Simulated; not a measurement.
A first try at a convergence test of the plane-wave cutoff of Sn3Te, space group I4/mmm, using the program through its Python package.

`sn3te.cif`
```cif
data_Sn3Te
_cell_length_a 6.404688
_cell_length_b 6.404688
_cell_length_c 6.404688
_cell_angle_alpha 137.89133
_cell_angle_beta 137.89133
_cell_angle_gamma 61.06947
_symmetry_space_group_name_H-M 'P 1'
_symmetry_Int_Tables_number 1
loop_
_symmetry_equiv_pos_as_xyz
'x, y, z'
loop_
_atom_site_label
_atom_site_type_symbol
_atom_site_fract_x
_atom_site_fract_y
_atom_site_fract_z
Sn1 Sn    0.750000    0.250000    0.500000
Sn2 Sn    0.250000    0.750000    0.500000
Sn3 Sn    0.500000    0.500000    0.000000
Te4 Te    0.000000    0.000000    0.000000
```

`ecut.py`
```python
'''Cutoff test for Sn3Te.'''

import dft as az
from ase.io import read

XC = 'pbesol'
KSPACING = 0.32
SMEARING = 'Gaussian'
SMEARING_WIDTH = 0.1

atoms = read('old_sn3te.cif')
system = az.Crystal.from_ase(atoms)

job = (
    system.calculation()
    .functional(XC)
    .kpoints(spacing=KSPACING)
    .occupations(SMEARING, width=SMEARING_WIDTH)  # fractional filling near the Fermi level
)

rows = []
for value in [300, 375, 450, 525]:
    r = job.basis(value).run().report
    rows.append((value, r['free_energy_ev'] / len(r['lattice']['sites']), r['n_iterations'], r['n_pw']))

print(' cutoff (eV)   F/atom (eV)    iterations   plane waves')
for row in rows:
    print(f'{str(row[0]):>12s}  {row[1]:12.5f}  {row[2]:12d}  {row[3]:12d}')

# the last row is the reference
for row in rows[:-1]:
    shift = 1000 * (row[1] - rows[-1][1])
    print(f'{row[0]}: {shift:+.2f} meV/atom' + ('  (within 1 meV)' if abs(shift) < 1 else ''))
```

```console
$ python ecut.py
Traceback (most recent call last):
  File "ecut.py", line 11, in <module>
    atoms = read('old_sn3te.cif')
  ...
FileNotFoundError: [Errno 2] No such file or directory: 'old_sn3te.cif'
```
(Library frames cut from the traceback.)

Why does it end like this?

The fault: the structure file's name is wrong. The correction:

```diff
--- before
+++ after
@@ -10,3 +10,3 @@
 
-atoms = read('old_sn3te.cif')
+atoms = read('sn3te.cif')
 system = az.Crystal.from_ase(atoms)
```

The mended script runs so:

Running `python ecut.py` prints:
```text
DeckWarning: basis.ecutwfc = 300 eV is below the records' recommended 420 eV, and the density's cutoff is lower with it unless basis.ecutrho_ratio is high enough to keep the records' density cutoff: compare with a run at a higher cutoff
DeckWarning: basis.ecutwfc = 375 eV is below the records' recommended 420 eV, and the density's cutoff is lower with it unless basis.ecutrho_ratio is high enough to keep the records' density cutoff: compare with a run at a higher cutoff
 cutoff (eV)   F/atom (eV)    iterations   plane waves
         300   -6187.63433             7          1355
         375   -6187.67298             7          1945
         450   -6187.67429             7          2515
         525   -6187.67463             7          3133
300: +40.29 meV/atom
375: +1.65 meV/atom
450: +0.33 meV/atom  (within 1 meV)
```
(Warnings from the package without file and line.)

Reading the output:
- This cell is a computed structure, which may not be the phase found in nature.
- Shifts are counted from the last row, which is itself no proven limit.
- It ran for 29 s on 1 thread of Arm Neoverse V1, with other jobs on the host, peak memory 0.61 GiB.
